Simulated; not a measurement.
# Ba2SrN2: which structure is lowest, part 4 of 4

Aim: relax 2 candidate structures of Ba2SrN2 by the same steps and rank them by energy.

DFT PBE, scalar-relativistic, plane waves, PAW. The steps go on from the part before.

### 7 Relaxing cell and atoms (candidate B)

input.yaml reads:

```yaml
crystal:
  lattice:
    - [6.03499795, 0.0, 0.0]
    - [0.0, 11.96017438, 0.0]
    - [0.0, 0.0, 3.81415834]
  atoms:
    - { symbol: Ba, position: [0.0, 0.68977036, 0.23553639] }
    - { symbol: Ba, position: [0.0, 0.31022964, 0.23553639] }
    - { symbol: Ba, position: [0.5, 0.81022964, 0.76446361] }
    - { symbol: Ba, position: [0.5, 0.18977036, 0.76446361] }
    - { symbol: Sr, position: [0.0, 0.0, 0.23184926] }
    - { symbol: Sr, position: [0.5, 0.5, 0.76815074] }
    - { symbol: "N", position: [0.0, 0.15942344, 0.7178664] }
    - { symbol: "N", position: [0.0, 0.84057656, 0.7178664] }
    - { symbol: "N", position: [0.5, 0.34057656, 0.2821336] }
    - { symbol: "N", position: [0.5, 0.65942344, 0.2821336] }
basis:
  ecutwfc: 420
kpoints:
  mp_grid: { grid: [6, 4, 10] }
hamiltonian:
  xc: pbe
scf:
  occupations: { method: gaussian, width: 0.1 }
output:
  forces: true
  stress: true
  eigenvalues: true
relax:
  adjacent_minimum: "off"
  f_tol: 0.01
  max_steps: 80
  cell: { stress_tol: 0.05 }
```

Command:

```bash
$ dft run input.yaml --threads 1 --pin off --max-ram 2560MiB --backend cpu --events-out ev --progress --plain --runs-dir out
```

The log of the run:

```text
Warning: RAYON_NUM_THREADS=1 ignored (pool sized by the plan → 1); use --threads N
Engine: dft, aarch64-unknown-linux-gnu
Pseudopotentials: kind: paw
Pseudopotential: Ba, paw, valence charge 10, recommended cutoff 420 eV (normal), Ba.paw
Pseudopotential: Sr, paw, valence charge 10, recommended cutoff 420 eV (normal), Sr.paw
Pseudopotential: N, paw, valence charge 5, recommended cutoff 420 eV (normal), N.paw
Functional definition: PBE
  parameter kappa = 0.804
  parameter beta = 0.06672455060314922
  exchange = pbe_x(kappa = kappa, mu = beta*pi^2/3)
  correlation = pbe_c(beta = beta)
Crystal: 10 atoms, lattice volume = 275.305 Å³
Basis set: ecut = 420 eV, 5391 PW (Γ), exchange–correlation on 90×160×54 points (8 copies of the dense FFT grid, shifted against one another)
Bands: 50, of which v1, the nominal top of the filled ones, is band 40 counted from 1 (39 counted from 0)
Symmetry: 8 space group operations
Space group: Pmmn (ITA 59), of the structure as read, at distance tolerance 6.5e-5 Å
k-points: 72 of 240
Non-local potential: Ba, projectors of the file, l = 0: 3, l = 1: 2, l = 2: 2, l = 3: 2
Non-local potential: Sr, projectors of the file, l = 0: 3, l = 1: 2, l = 2: 2
Non-local potential: N, projectors of the file, l = 0: 2, l = 1: 2, l = 2: 1
PAW form: soft (Blöchl's): semilocal exchange-correlation on the pseudo side does not see the compensation charge
PAW one-centre angular grid: Ba, 194 points (default); XC on 64 Gauss nodes
PAW one-centre angular grid: Sr, 110 points (default); XC on 64 Gauss nodes
PAW one-centre angular grid: N, 110 points (default); XC on 64 Gauss nodes
Initial density: superposition of atomic densities (neutral atoms: chi_scale 0, normalization atom), corrected by the library's trained network
Initial wavefunctions: pseudopotential atomic-orbital guess
Functional: x = pbe(κ = 0.804, μ = 0.2195149727645171), c = pbe(β = 0.06672455060314922)
SCF iter   1: F=—  HF=-32426.244426 eV  |F-HF|=—  |Δ(HF+E_count)|=         —  Δρ=2.71e-3  dr2=1.35e-2  ethr=1.77e-3  ⟨swp⟩=13.0  Hψ=22053  notcnv=0
preconditioner: auto → Resta (q_TF=auto, 2.220 Å⁻¹)  ε∞=3.8  [insulator: Δε(μ)=0.135 eV  Ē_g=11.085 eV  σ=0.100 eV  W_gap=0.50  n_scr=58 (ndim 8)  ℏωp=18.5 eV  f_vac=0.000  D(μ)=1.82/eV (n_scr^D=6)  ε∞_Penn≈3.8]
SCF iter   2: F=—  HF=-32426.247184 eV  |F-HF|=—  |Δ(HF+E_count)|=   2.76e-3  Δρ=1.35e-3  dr2=3.93e-3  ethr=1.69e-5  ⟨swp⟩=2.8  Hψ=6813  notcnv=0  defer=2
preconditioner: auto → Kerker (q_TF=auto, 2.220 Å⁻¹)  [metal: Δε(μ)=0.135 eV  Ē_g=11.089 eV  σ=0.100 eV  W_gap=0.48  n_scr=58 (ndim 8)  ℏωp=18.5 eV  f_vac=0.000  D(μ)=1.79/eV (n_scr^D=6)]
SCF iter   3: F=—  HF=-32426.248868 eV  |F-HF|=—  |Δ(HF+E_count)|=   1.68e-3  Δρ=3.39e-4  dr2=7.41e-4  ethr=4.92e-6  ⟨swp⟩=2.6  Hψ=5668  notcnv=0  defer=2
SCF iter   4: F=—  HF=-32426.249010 eV  |F-HF|=—  |Δ(HF+E_count)|=   1.42e-4  Δρ=1.59e-4  dr2=1.66e-4  ethr=9.26e-7  ⟨swp⟩=2.0  Hψ=4302  notcnv=0  defer=2
SCF iter   5: F=—  HF=-32426.249072 eV  |F-HF|=—  |Δ(HF+E_count)|=   6.20e-5  Δρ=5.41e-5  dr2=3.00e-5  ethr=2.07e-7  ⟨swp⟩=2.7  Hψ=6125  notcnv=0  defer=2
SCF iter   6: F=—  HF=-32426.248803 eV  |F-HF|=—  |Δ(HF+E_count)|=   2.68e-4  Δρ=1.81e-5  dr2=3.24e-6  ethr=3.75e-8  ⟨swp⟩=2.4  Hψ=4655  notcnv=0  defer=2
SCF iter   7: F=—  HF=-32426.248803 eV  |F-HF|=—  |Δ(HF+E_count)|=   1.70e-7  Δρ=5.42e-6  dr2=1.64e-7  ethr=4.05e-9  ⟨swp⟩=2.5  Hψ=5321  notcnv=0  defer=2
SCF iter   8: F=-32426.248803 eV  HF=-32426.248803 eV  |F-HF|=3.79e-9  |Δ(HF+E_count)|=   7.12e-8  Δρ=1.29e-6  dr2=7.81e-9  ethr=1.25e-10  ⟨swp⟩=12.1  Hψ=18424  notcnv=0
SCF 1 converged in 8 iterations: F = -32426.248803 eV  dr2 = 7.81e-9
relax step   1: F+E_penalty+E_count = -32426.24880337 eV  Δ(F+E_penalty+E_count) = +0.000e0 eV  max|allowed force component| = 2.167e-1 eV/Å  Δτ_max = 0.0000 Å  P = -1.017 GPa  Ω = 275.305 Å³  (8 SCF iters, dr2 threshold 1.00e-7 eV, accepted)
Crystal: 10 atoms, lattice volume = 263.686 Å³
Basis set: ecut = 420 eV, 5141 PW (Γ), exchange–correlation on 90×160×54 points (8 copies of the dense FFT grid, shifted against one another)
Initial density: handed on by an earlier stage of this run
Initial wavefunctions: those handed on with the density
iter 1 solved again at ethr=2.16e-3 eV; its pass at ethr=3.10e-3 eV (dr2=1.72e0 eV) is discarded
SCF iter   1: F=—  HF=-32426.262749 eV  |F-HF|=—  |Δ(HF+E_count)|=         —  Δρ=1.98e-2  dr2=1.70e0  ethr=2.16e-3  ⟨swp⟩=1.0  Hψ=22369  notcnv=0
preconditioner: auto → Kerker (q_TF=auto, 2.236 Å⁻¹)  [metal: Δε(μ)=0.091 eV  Ē_g=11.348 eV  σ=0.100 eV  W_gap=0.44  n_scr=50 (ndim 8)  ℏωp=18.9 eV  f_vac=0.000  D(μ)=0.73/eV (n_scr^D=2)]
SCF iter   2: F=—  HF=-32426.051267 eV  |F-HF|=—  |Δ(HF+E_count)|=   2.11e-1  Δρ=1.04e-2  dr2=2.95e-1  ethr=2.12e-3  ⟨swp⟩=2.7  Hψ=5324  notcnv=0
SCF iter   3: F=—  HF=-32426.012029 eV  |F-HF|=—  |Δ(HF+E_count)|=   3.92e-2  Δρ=4.92e-3  dr2=1.21e-1  ethr=3.68e-4  ⟨swp⟩=2.1  Hψ=4711  notcnv=0  defer=2
SCF iter   4: F=—  HF=-32425.992214 eV  |F-HF|=—  |Δ(HF+E_count)|=   1.98e-2  Δρ=1.02e-3  dr2=7.56e-3  ethr=1.51e-4  ⟨swp⟩=2.2  Hψ=4982  notcnv=0  defer=2
SCF iter   5: F=—  HF=-32425.991257 eV  |F-HF|=—  |Δ(HF+E_count)|=   9.57e-4  Δρ=3.77e-4  dr2=9.60e-4  ethr=9.45e-6  ⟨swp⟩=2.6  Hψ=5676  notcnv=0  defer=2
SCF iter   6: F=—  HF=-32425.991012 eV  |F-HF|=—  |Δ(HF+E_count)|=   2.44e-4  Δρ=1.25e-4  dr2=5.65e-5  ethr=1.20e-6  ⟨swp⟩=2.3  Hψ=5979  notcnv=0  defer=2
SCF iter   7: F=—  HF=-32425.991058 eV  |F-HF|=—  |Δ(HF+E_count)|=   4.52e-5  Δρ=4.11e-5  dr2=1.21e-5  ethr=7.06e-8  ⟨swp⟩=2.3  Hψ=5870  notcnv=0  defer=2
SCF iter   8: F=-32425.991062 eV  HF=-32425.991061 eV  |F-HF|=2.47e-7  |Δ(HF+E_count)|=   3.76e-6  Δρ=8.79e-6  dr2=2.86e-7  ethr=1.25e-9  ⟨swp⟩=8.3  Hψ=20379  notcnv=0
SCF 2 converged in 8 iterations: F = -32425.991062 eV  dr2 = 2.86e-7
relax step   2: F+E_penalty+E_count = -32425.99106159 eV  Δ(F+E_penalty+E_count) = +2.577e-1 eV  max|allowed force component| = 8.569e-1 eV/Å  Δτ_max = 0.1947 Å  P = +3.100 GPa  Ω = 263.686 Å³  energy of the carried Pulay correction = +9.626e-3 eV  (8 SCF iters, dr2 threshold 1.00e-6 eV, rejected (line search))
Crystal: 10 atoms, lattice volume = 269.637 Å³
Basis set: ecut = 420 eV, 5255 PW (Γ), exchange–correlation on 90×160×54 points (8 copies of the dense FFT grid, shifted against one another)
SCF iter   1: F=—  HF=-32426.605145 eV  |F-HF|=—  |Δ(HF+E_count)|=         —  Δρ=2.12e-2  dr2=2.50e0  ethr=3.10e-3  ⟨swp⟩=10.6  Hψ=17106  notcnv=0
preconditioner: auto → Kerker (q_TF=auto, 2.228 Å⁻¹)  [metal: Δε(μ)=0.001 eV  Ē_g=10.954 eV  σ=0.100 eV  W_gap=0.01  n_scr=50 (ndim 8)  ℏωp=18.6 eV  f_vac=0.000  D(μ)=4.80/eV (n_scr^D=22)]
SCF iter   2: F=—  HF=-32426.331875 eV  |F-HF|=—  |Δ(HF+E_count)|=   2.73e-1  Δρ=7.29e-3  dr2=3.71e-1  ethr=3.10e-3  ⟨swp⟩=1.5  Hψ=4245  notcnv=0  defer=27
SCF iter   3: F=—  HF=-32426.286013 eV  |F-HF|=—  |Δ(HF+E_count)|=   4.59e-2  Δρ=2.07e-3  dr2=3.52e-2  ethr=4.63e-4  ⟨swp⟩=2.1  Hψ=4238  notcnv=0  defer=195
SCF iter   4: F=—  HF=-32426.280189 eV  |F-HF|=—  |Δ(HF+E_count)|=   5.82e-3  Δρ=5.03e-4  dr2=1.83e-3  ethr=4.40e-5  ⟨swp⟩=2.4  Hψ=5556  notcnv=0  defer=196
SCF iter   5: F=—  HF=-32426.280134 eV  |F-HF|=—  |Δ(HF+E_count)|=   5.49e-5  Δρ=1.60e-4  dr2=1.84e-4  ethr=2.29e-6  ⟨swp⟩=2.3  Hψ=5978  notcnv=0  defer=196
SCF iter   6: F=—  HF=-32426.280174 eV  |F-HF|=—  |Δ(HF+E_count)|=   4.04e-5  Δρ=6.32e-5  dr2=2.40e-5  ethr=2.30e-7  ⟨swp⟩=2.3  Hψ=5898  notcnv=0  defer=196
SCF iter   7: F=—  HF=-32426.280112 eV  |F-HF|=—  |Δ(HF+E_count)|=   6.25e-5  Δρ=1.74e-5  dr2=1.88e-6  ethr=2.99e-8  ⟨swp⟩=2.4  Hψ=5517  notcnv=0  defer=196
SCF iter   8: F=—  HF=-32426.279887 eV  |F-HF|=—  |Δ(HF+E_count)|=   2.25e-4  Δρ=4.70e-6  dr2=9.67e-8  ethr=2.35e-9  ⟨swp⟩=2.2  Hψ=5623  notcnv=0  defer=206
SCF iter   9: F=—  HF=-32426.279887 eV  |F-HF|=—  |Δ(HF+E_count)|=   9.35e-8  Δρ=1.20e-6  dr2=5.98e-9  ethr=1.21e-10  ⟨swp⟩=2.1  Hψ=6143  notcnv=0  defer=206
SCF iter  10: F=—  HF=-32426.279887 eV  |F-HF|=—  |Δ(HF+E_count)|=   4.47e-9  Δρ=2.55e-7  dr2=2.14e-10  ethr=7.48e-12  ⟨swp⟩=2.3  Hψ=5611  notcnv=0  defer=206
SCF iter  11: F=-32426.279887 eV  HF=-32426.279887 eV  |F-HF|=2.55e-11  |Δ(HF+E_count)|=  3.06e-10  Δρ=7.83e-8  dr2=2.84e-11  ethr=1.00e-12  ⟨swp⟩=13.5  Hψ=19478  notcnv=0
SCF 3 converged in 11 iterations: F = -32426.279887 eV  dr2 = 2.84e-11
relax step   3: F+E_penalty+E_count = -32426.27988706 eV  Δ(F+E_penalty+E_count) = -3.108e-2 eV  max|allowed force component| = 7.207e-2 eV/Å  Δτ_max = 0.0645 Å  P = +0.075 GPa  Ω = 269.637 Å³  energy of the carried Pulay correction = +4.644e-3 eV  (11 SCF iters, accepted)
[... 12 lines left out ...]
relax step   4: F+E_penalty+E_count = -32426.28461280 eV  Δ(F+E_penalty+E_count) = -4.726e-3 eV  max|allowed force component| = 3.494e-2 eV/Å  Δτ_max = 0.0266 Å  P = +0.124 GPa  Ω = 270.691 Å³  energy of the carried Pulay correction = +3.773e-3 eV  (7 SCF iters, dr2 threshold 3.39e-7 eV, accepted)
[... 12 lines left out ...]
relax step   5: F+E_penalty+E_count = -32426.28911880 eV  Δ(F+E_penalty+E_count) = -4.506e-3 eV  max|allowed force component| = 2.958e-2 eV/Å  Δτ_max = 0.0510 Å  P = +0.016 GPa  Ω = 271.261 Å³  energy of the carried Pulay correction = +3.304e-3 eV  (7 SCF iters, dr2 threshold 1.41e-7 eV, accepted)
[... 12 lines left out ...]
relax step   6: F+E_penalty+E_count = -32426.28955504 eV  Δ(F+E_penalty+E_count) = -4.362e-4 eV  max|allowed force component| = 1.903e-3 eV/Å  Δτ_max = 0.0201 Å  P = -0.010 GPa  Ω = 271.602 Å³  energy of the carried Pulay correction = +3.024e-3 eV  (7 SCF iters, dr2 threshold 5.47e-8 eV, accepted)
Initial wavefunctions: pseudopotential atomic-orbital guess (no wavefunctions were taken with the density)
iter 1 solved again at ethr=6.60e-7 eV; its pass at ethr=3.10e-3 eV (dr2=5.28e-4 eV) is discarded
SCF iter   1: F=—  HF=-32426.287161 eV  |F-HF|=—  |Δ(HF+E_count)|=         —  Δρ=4.85e-5  dr2=1.06e-6  ethr=6.60e-7  ⟨swp⟩=3.1  Hψ=30166  notcnv=0
eigensolver tolerance schedule: the retry pair's looser diagonalisation over-reported the residual by 496.66 of it (diagonalisation noise at 0.12 of the residual, at the tolerance the schedule requests for it); recorded, not acted on — ethr = c·dr2/N_el stays at c = 1.0e-1
preconditioner: auto → Kerker (q_TF=auto, 2.225 Å⁻¹)  [metal: Δε(μ)=0.116 eV  Ē_g=11.113 eV  σ=0.100 eV  W_gap=0.49  n_scr=50 (ndim 8)  ℏωp=18.6 eV  f_vac=0.000  D(μ)=1.88/eV (n_scr^D=6)]
SCF iter   2: F=—  HF=-32426.286888 eV  |F-HF|=—  |Δ(HF+E_count)|=   2.72e-4  Δρ=2.45e-5  dr2=1.63e-7  ethr=1.33e-9  ⟨swp⟩=2.6  Hψ=6966  notcnv=0
SCF iter   3: F=—  HF=-32426.286889 eV  |F-HF|=—  |Δ(HF+E_count)|=   1.24e-6  Δρ=4.85e-6  dr2=9.15e-9  ethr=2.04e-10  ⟨swp⟩=2.0  Hψ=5640  notcnv=0
SCF iter   4: F=—  HF=-32426.286889 eV  |F-HF|=—  |Δ(HF+E_count)|=   5.37e-8  Δρ=4.46e-7  dr2=1.40e-9  ethr=1.14e-11  ⟨swp⟩=2.0  Hψ=5935  notcnv=0
SCF iter   5: F=—  HF=-32426.286889 eV  |F-HF|=—  |Δ(HF+E_count)|=  1.49e-10  Δρ=1.55e-7  dr2=2.02e-10  ethr=1.76e-12  ⟨swp⟩=2.4  Hψ=6024  notcnv=0
SCF iter   6: F=-32426.286889 eV  HF=-32426.286889 eV  |F-HF|=0.00e0  |Δ(HF+E_count)|=  7.28e-12  Δρ=3.89e-8  dr2=4.94e-12  ethr=1.00e-12  ⟨swp⟩=7.3  Hψ=15735  notcnv=0
SCF 7 converged in 6 iterations: F = -32426.286889 eV  dr2 = 4.94e-12
relax step   7: F+E_penalty+E_count = -32426.28688942 eV  Δ(F+E_penalty+E_count) = +2.666e-3 eV  max|allowed force component| = 1.907e-3 eV/Å  Δτ_max = 0.0000 Å  P = -0.025 GPa  Ω = 271.602 Å³  stress off target by 4.73e-2 GPa  SCF on the basis re-selected at this cell (its energy is not comparable with the rows above)  (6 SCF iters)
basis re-selected at this cell: Δ(F+E_penalty+E_count) = +2.666e-3 eV, ΔP = -0.015 GPa vs the last step (what re-selecting the basis moved, of the pressure what is left beyond the Pulay correction that the steps carried, after the strain that the cell walked since its last selection, with what the two solves' SCF thresholds leave and, on support functions, any second-order correction that the steps lacked; it is no measure of the basis error at this ecutwfc). This SCF's stress stands 4.73e-2 GPa from its target on what of the cell is left free (relax.cell.stress_tol is 5.00e-2 GPa) and its largest allowed force component is 1.91e-3 eV/Å (relax.f_tol is 1.00e-2 eV/Å): within both
SCF converged after 6 iterations
Free energy (F): -32426.286889 eV
Harris-Foulkes:  -32426.286889 eV  (|F-HF|=0.00e0)
Internal energy: -32426.277468 eV  (E = F + TS)
E sigma→0 (E₀):  -32426.282179 eV
Entropy (-TS):   -0.009421 eV (-0.942 meV/atom)
Fermi energy:    7.854931 eV
--- Per-component energies (eV) ---
  E_band       = -315.419317
  E_kinetic    = 1679.331716
  E_local      = -3607.379411  (includes V_loc(G=0)·N_el)
  E_nonlocal   = 817.670365
  E_hartree    = 1133.917978
  E_xc         = -1261.938091
  E_vxc        = -1175.821936  (∫ρ·V_xc dr)
  E_paw        = -26798.982301  (= ΣΔE_a)
  E_vpaw       = -297.056361  (= ΣTr[D̂ρ^β])
  E_aug_tail   = 0.000344  (compensation charges beyond the density's cutoff)
  E_ewald      = -4388.898068
  E_smearing   = -0.009421  (= −TS)
  E_closure    = -0.000000  (closes the sum)
  Σ components = -32426.286889   (vs F -32426.286889, Δ=0.00e0)
--- Forces (eV/Å), atoms counted from 1 ---
  atom   1  Ba     0.00000000    -0.00123173     0.00088042
  atom   2  Ba    -0.00000000     0.00123173     0.00088042
  atom   3  Ba    -0.00000000     0.00123173    -0.00088042
  atom   4  Ba     0.00000000    -0.00123173    -0.00088042
  atom   5  Sr    -0.00000000    -0.00000000     0.00084968
  atom   6  Sr     0.00000000     0.00000000    -0.00084968
  atom   7  N      0.00000000     0.00067265     0.00190712
  atom   8  N     -0.00000000    -0.00067265     0.00190712
  atom   9  N     -0.00000000    -0.00067265    -0.00190712
  atom  10  N      0.00000000     0.00067265    -0.00190712
  max |Σ_I F_I| component: 2.37e-20 eV/Å
--- Stress (GPa, compression-positive) ---
       -0.007483       0.000000      -0.000000
        0.000000      -0.047343      -0.000000
       -0.000000      -0.000000      -0.019858
  P = ⅓ Tr σ = -0.0249 GPa (-0.249 kbar)
--- Band table (eV; the first three rows and the last of 72) ---
  k-point 0: bands = ["-26.4129", "-26.4128", "-18.9993", "-18.9928", "-18.8225", "-18.8146", "-8.8024", "-8.7992", "-8.5515", "-8.5211", "-8.1566", "-8.1555", "-5.2955", "-5.1463", "-4.9627", "-4.9124", "-4.7658", "-4.7642", "-3.9095", "-3.9043", "-3.6959", "-3.6831", "-3.6124", "-3.6018", "-2.5487", "-2.3155", "-2.2024", "-2.0795", "5.8574", "6.5045", "6.9950", "7.0071", "7.0378", "7.0382", "7.3082", "7.3714", "7.3724", "7.4969", "7.7231", "7.7671", "7.8444", "8.2178", "9.5801", "10.3708", "10.6069", "10.9190", "10.9210", "10.9764", "11.4456", "11.6551"]
  k-point 1: bands = ["-26.4105", "-26.4104", "-18.9843", "-18.9778", "-18.8157", "-18.8078", "-8.7980", "-8.7949", "-8.5350", "-8.5075", "-8.2067", "-8.2037", "-5.2493", "-5.1336", "-4.9569", "-4.9196", "-4.7299", "-4.7296", "-4.0879", "-4.0668", "-3.7861", "-3.7523", "-3.7095", "-3.6960", "-2.4569", "-2.2454", "-2.1873", "-2.0487", "6.0597", "6.5334", "7.0024", "7.0124", "7.0358", "7.0584", "7.0655", "7.4155", "7.4776", "7.4853", "7.7160", "7.8059", "8.0433", "8.4726", "9.6277", "10.3447", "10.4939", "10.7237", "10.7403", "10.8521", "11.1206", "11.7589"]
  k-point 2: bands = ["-26.4043", "-26.4042", "-18.9436", "-18.9370", "-18.7988", "-18.7911", "-8.7863", "-8.7839", "-8.4910", "-8.4713", "-8.3327", "-8.3264", "-5.1567", "-5.1389", "-5.0043", "-4.9918", "-4.6305", "-4.6273", "-4.4352", "-4.3436", "-4.0912", "-4.0151", "-3.7537", "-3.7385", "-2.3291", "-2.2231", "-2.1510", "-2.0539", "6.2432", "6.5758", "7.0848", "7.1120", "7.1358", "7.1520", "7.2289", "7.3056", "7.5808", "7.5925", "7.6945", "7.6998", "8.5535", "8.5761", "9.8210", "9.8877", "9.9212", "10.2223", "10.8771", "11.1332", "11.3968", "11.7968"]
  k-point 71: bands = ["-26.3878", "-26.3878", "-18.7935", "-18.7935", "-18.7859", "-18.7859", "-8.7598", "-8.7598", "-8.6365", "-8.6365", "-8.3684", "-8.3684", "-5.7624", "-5.7624", "-5.6726", "-5.6726", "-4.2857", "-4.2857", "-4.1965", "-4.1965", "-3.9160", "-3.9160", "-3.9136", "-3.9136", "-2.3452", "-2.3452", "-2.1188", "-2.1188", "6.3165", "6.3165", "6.4352", "6.4352", "6.9307", "6.9307", "7.1251", "7.1251", "7.4049", "7.4049", "7.4820", "7.4820", "9.4905", "9.4905", "10.0215", "10.0215", "10.2365", "10.2365", "10.5105", "10.5105", "11.4974", "11.4974"]
--- Relaxed structure (6 steps of the walk, 5 accepted, 1 SCFs on fresh bases) ---
  F+E_penalty+E_count = -32426.28688942 eV   max|allowed force component| = 1.907e-3 eV/Å   (the final SCF, on the basis selected at the relaxed cell)
  cell:  # Å, volume = 271.6016 Å³
    - [6.071638580073817, 0.0, 0.0]
    - [0.0, 11.843351658941872, 0.0]
    - [0.0, 0.0, 3.7770411063704503]
  atoms:
    - { symbol: Ba, position: [-8.726125071316467e-38, 0.6904054219345028, 0.24906842065996784] }
    - { symbol: Ba, position: [6.606923268282468e-37, 0.309594578065497, 0.24906842065996784] }
    - { symbol: Ba, position: [0.49999999999999994, 0.8095945780654972, 0.7509315793400321] }
    - { symbol: Ba, position: [0.49999999999999994, 0.19040542193450294, 0.7509315793400321] }
    - { symbol: Sr, position: [-8.726125071316467e-38, 2.9008330829651457e-20, 0.24830744067444702] }
    - { symbol: Sr, position: [0.49999999999999994, 0.5, 0.7516925593255531] }
    - { symbol: N, position: [-8.726125071316467e-38, 0.161526267446113, 0.7476875145659805] }
    - { symbol: N, position: [-3.365791098936351e-37, 0.838473732553887, 0.7476875145659805] }
    - { symbol: N, position: [0.49999999999999994, 0.3384737325538871, 0.2523124854340195] }
    - { symbol: N, position: [0.49999999999999994, 0.6615262674461129, 0.2523124854340195] }
```

Wall time 7.5 min (1 thread of Arm Neoverse V2, shared host); peak memory 0.96 GiB.

Step by step:

```
step  E - E(step 1) (eV/cell)  largest force component (eV/Å)  pressure (GPa)  volume (Å³)
   1                   0.0000                          0.2167           -1.02       275.30
   2                   0.2577                          0.8569            3.10       263.69
   3                  -0.0311                          0.0721            0.07       269.64
   4                  -0.0358                          0.0349            0.12       270.69
   5                  -0.0403                          0.0296            0.02       271.26
   6                  -0.0408                          0.0019           -0.01       271.60
   7                  -0.0381                          0.0019           -0.02       271.60
```

Step 1 is the start. Step 7 repeats the geometry before it on a plane-wave basis chosen anew for that cell, so its energy need not be comparable with the rows above. Step 2 was tried and not accepted.

|  | before | after | change |
| --- | --- | --- | --- |
| a (Å) | 6.035 | 6.072 | +0.6 % |
| b (Å) | 11.960 | 11.843 | -1.0 % |
| c (Å) | 3.814 | 3.777 | -1.0 % |
| volume (Å³/atom) | 27.53 | 27.16 | -1.3 % |
| shortest distance (Å) | 2.576 | 2.573 | -0.1 % |
| space group (0.01 Å) | Pmmn | Pmmn | same |

Forces and stress were held to the start's 8 operations: a distortion of lower symmetry was not tested.

### 8 What came out

What follows sums up all 4 parts.

Formation energies count from the elements, computed with the same settings in runs not shown here.

```
candidate                                                             start  space group at the end  atoms  volume (Å³/atom)  energy above the lowest (meV/atom)  gap on the mesh (eV)  formation energy (eV/atom)
        A  structure listed in a database for this formula (P-3m1, No. 164)                   P-3m1      5             27.92                                 0.0                  0.00                      -0.452
        B    structure listed in a database for this formula (Pmmn, No. 59)                    Pmmn     10             27.16                                88.8                  0.00                      -0.363
```

In words: The lowest is A, in P-3m1; B follows 89 meV/atom higher. The ranking holds among these candidates alone. With -0.45 eV/atom the lowest lies under the elements, which doesn't yet make it stable against other compounds of them. Spin polarisation is off in the runs that give these values; a magnetic solution could lie lower.
